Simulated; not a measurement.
# Molecular dynamics of Ba4H5CI4O

Input file:

```yaml
accuracy: low
crystal:
  lattice:
    - [6.754014, 0.0, 0.0]
    - [-3.377007, 8.499866, 0.0]
    - [0.0, 0.0, 18.703578]
  atoms:
    - { symbol: Ba, position: [0.3623521, 0.2247041, 0.1076298] }
    - { symbol: Ba, position: [0.7165721, 0.9331441, 0.1649939] }
    - { symbol: H, position: [0.5, 0.0, 0.0534657] }
    - { symbol: H, position: [0.0, 0.0, 0.0534657] }
    - { symbol: I, position: [0.9328106, 0.3656212, 0.0799046] }
    - { symbol: I, position: [0.1461135, 0.792227, 0.1927192] }
    - { symbol: Ba, position: [0.9412762, 0.3825524, 0.2733222] }
    - { symbol: Ba, position: [0.2954962, 0.0909923, 0.3306863] }
    - { symbol: H, position: [0.0789241, 0.1578482, 0.219158] }
    - { symbol: H, position: [0.5789241, 0.1578482, 0.219158] }
    - { symbol: I, position: [0.5117347, 0.5234694, 0.2455969] }
    - { symbol: I, position: [0.7250376, 0.9500753, 0.3584115] }
    - { symbol: C, position: [0.5137387, 0.0025059, 0.5866592], spin: 1.0 }
    - { symbol: H, position: [0.6395271, -0.0209609, 0.6160653] }
    - { symbol: O, position: [0.4144321, 0.0210323, 0.6374516] }
magnetization:
  spin_polarized: true
basis:
  ecutwfc: 420.0
kpoints:
  mp_grid: { grid: [2, 1, 1] }
hamiltonian:
  xc: pbesol
scf:
  occupations: { method: fermi_dirac, width: 0.02 }
  lower_state_search: "off"
md:
  timestep: 0.5
  n_steps: 120
  ensemble: nve
  initial_velocities: zero
  seed: 887316
  initial_site_velocities:
    - { site: 12, velocity: [0.0, 0.0, -0.011533] }
    - { site: 13, velocity: [0.0, 0.0, -0.011533] }
    - { site: 14, velocity: [0.0, 0.0, -0.011533] }
  constraints: [{ sites: [0, 2, 3, 4] }]
```

Command:

```bash
$ dft run input.yaml --threads 2 --pin off --max-ram 5120MiB --backend cpu --events-out ev --progress --plain --runs-dir out
```

It starts from an unrelaxed structure (largest force component 2.18 eV/Å).

Output, in part (step lines):

```
md step     0: t =     0.00 fs  T =   140.7 K  F+E_penalty+E_count = -54071.83817562 eV  E_kin = 0.200014 eV  conserved = -54071.63816145 eV  (29 SCF iters)
md step     1: t =     0.50 fs  T =   146.8 K  F+E_penalty+E_count = -54071.84690564 eV  E_kin = 0.208672 eV  conserved = -54071.63823345 eV  (11 SCF iters)
md step     2: t =     1.00 fs  T =   163.4 K  F+E_penalty+E_count = -54071.87080271 eV  E_kin = 0.232375 eV  conserved = -54071.63842762 eV  (19 SCF iters)
md step     3: t =     1.50 fs  T =   188.6 K  F+E_penalty+E_count = -54071.90681697 eV  E_kin = 0.268129 eV  conserved = -54071.63868844 eV  (24 SCF iters)
md step     4: t =     2.00 fs  T =   219.3 K  F+E_penalty+E_count = -54071.95082212 eV  E_kin = 0.311869 eV  conserved = -54071.63895271 eV  (22 SCF iters)
md step     5: t =     2.50 fs  T =   252.8 K  F+E_penalty+E_count = -54071.99859123 eV  E_kin = 0.359418 eV  conserved = -54071.63917290 eV  (24 SCF iters)
md step     6: t =     3.00 fs  T =   286.4 K  F+E_penalty+E_count = -54072.04655671 eV  E_kin = 0.407231 eV  conserved = -54071.63932620 eV  (23 SCF iters)
md step     7: t =     3.50 fs  T =   318.4 K  F+E_penalty+E_count = -54072.09218395 eV  E_kin = 0.452770 eV  conserved = -54071.63941364 eV  (13 SCF iters)
[... lines left out ...]
md step   120: t =    60.00 fs  T =   892.6 K  F+E_penalty+E_count = -54072.90834481 eV  E_kin = 1.269215 eV  conserved = -54071.63912983 eV  (14 SCF iters)
```

The steps, from the saved trajectory:

```json
{"time (fs)": "0", "T (K)": "141", "potential energy less start (eV)": "0.000", "conserved less start (meV/atom)": "0.00"}
{"time (fs)": "2", "T (K)": "219", "potential energy less start (eV)": "-0.113", "conserved less start (meV/atom)": "-0.05"}
{"time (fs)": "4", "T (K)": "348", "potential energy less start (eV)": "-0.296", "conserved less start (meV/atom)": "-0.09"}
{"time (fs)": "6", "T (K)": "435", "potential energy less start (eV)": "-0.420", "conserved less start (meV/atom)": "-0.08"}
{"time (fs)": "8", "T (K)": "487", "potential energy less start (eV)": "-0.494", "conserved less start (meV/atom)": "-0.07"}
{"time (fs)": "10", "T (K)": "520", "potential energy less start (eV)": "-0.541", "conserved less start (meV/atom)": "-0.08"}
{"time (fs)": "12", "T (K)": "516", "potential energy less start (eV)": "-0.536", "conserved less start (meV/atom)": "-0.11"}
{"time (fs)": "14", "T (K)": "420", "potential energy less start (eV)": "-0.398", "conserved less start (meV/atom)": "-0.07"}
{"time (fs)": "16", "T (K)": "322", "potential energy less start (eV)": "-0.259", "conserved less start (meV/atom)": "-0.03"}
{"time (fs)": "18", "T (K)": "306", "potential energy less start (eV)": "-0.236", "conserved less start (meV/atom)": "-0.07"}
{"time (fs)": "20", "T (K)": "300", "potential energy less start (eV)": "-0.227", "conserved less start (meV/atom)": "-0.04"}
{"time (fs)": "22", "T (K)": "349", "potential energy less start (eV)": "-0.297", "conserved less start (meV/atom)": "-0.04"}
{"time (fs)": "24", "T (K)": "454", "potential energy less start (eV)": "-0.446", "conserved less start (meV/atom)": "-0.07"}
{"time (fs)": "26", "T (K)": "534", "potential energy less start (eV)": "-0.561", "conserved less start (meV/atom)": "-0.09"}
{"time (fs)": "28", "T (K)": "541", "potential energy less start (eV)": "-0.571", "conserved less start (meV/atom)": "-0.08"}
{"time (fs)": "30", "T (K)": "499", "potential energy less start (eV)": "-0.511", "conserved less start (meV/atom)": "-0.07"}
{"time (fs)": "32", "T (K)": "443", "potential energy less start (eV)": "-0.431", "conserved less start (meV/atom)": "-0.04"}
{"time (fs)": "34", "T (K)": "429", "potential energy less start (eV)": "-0.410", "conserved less start (meV/atom)": "-0.03"}
{"time (fs)": "36", "T (K)": "492", "potential energy less start (eV)": "-0.500", "conserved less start (meV/atom)": "-0.04"}
{"time (fs)": "38", "T (K)": "609", "potential energy less start (eV)": "-0.666", "conserved less start (meV/atom)": "-0.07"}
{"time (fs)": "40", "T (K)": "711", "potential energy less start (eV)": "-0.812", "conserved less start (meV/atom)": "-0.08"}
{"time (fs)": "42", "T (K)": "753", "potential energy less start (eV)": "-0.872", "conserved less start (meV/atom)": "-0.09"}
{"time (fs)": "44", "T (K)": "707", "potential energy less start (eV)": "-0.806", "conserved less start (meV/atom)": "-0.09"}
{"time (fs)": "46", "T (K)": "593", "potential energy less start (eV)": "-0.644", "conserved less start (meV/atom)": "-0.05"}
{"time (fs)": "48", "T (K)": "510", "potential energy less start (eV)": "-0.526", "conserved less start (meV/atom)": "-0.03"}
{"time (fs)": "50", "T (K)": "510", "potential energy less start (eV)": "-0.525", "conserved less start (meV/atom)": "-0.06"}
{"time (fs)": "52", "T (K)": "532", "potential energy less start (eV)": "-0.557", "conserved less start (meV/atom)": "-0.06"}
{"time (fs)": "54", "T (K)": "590", "potential energy less start (eV)": "-0.638", "conserved less start (meV/atom)": "-0.01"}
{"time (fs)": "56", "T (K)": "754", "potential energy less start (eV)": "-0.874", "conserved less start (meV/atom)": "-0.10"}
{"time (fs)": "58", "T (K)": "855", "potential energy less start (eV)": "-1.016", "conserved less start (meV/atom)": "-0.09"}
{"time (fs)": "60", "T (K)": "893", "potential energy less start (eV)": "-1.070", "conserved less start (meV/atom)": "-0.06"}
```

The run went to its last step. The conserved energy stayed within 0.12 meV per atom of its start (net change -0.065 meV per atom), so the integration is sound. A run of 0.06 ps of so small a system gives no equilibrium averages. Limits of this set-up: coarse k mesh, slab without dipole correction, a typed lattice constant that wasn't relaxed here, low accuracy level.

Mean squared displacements from the first frame to the last: Ba 0.01 Å², H 0.37 Å², I 0.00 Å², C 0.51 Å², O 0.55 Å².

Last frame:

```xyz
15
Lattice="6.7540 0.0000 0.0000 -3.3770 8.4999 0.0000 0.0000 0.0000 18.7036" Properties=species:S:1:pos:R:3
Ba 1.688 1.910 2.013
Ba 1.685 7.973 2.961
H 3.377 0.000 1.000
H 0.000 0.000 1.000
I 5.066 3.108 1.494
I -1.694 6.768 3.694
Ba 5.071 3.285 4.954
Ba 1.693 0.698 6.102
H 0.104 1.303 4.304
H 3.291 1.311 4.297
I 1.688 4.407 4.640
I 1.691 8.139 6.720
C 3.425 0.093 10.265
H 4.532 -0.459 10.242
O 2.694 0.171 11.180
```

Time of the run: 30 min on 2 threads of Arm Neoverse V2, on a shared host, peak memory 1.6 GiB.
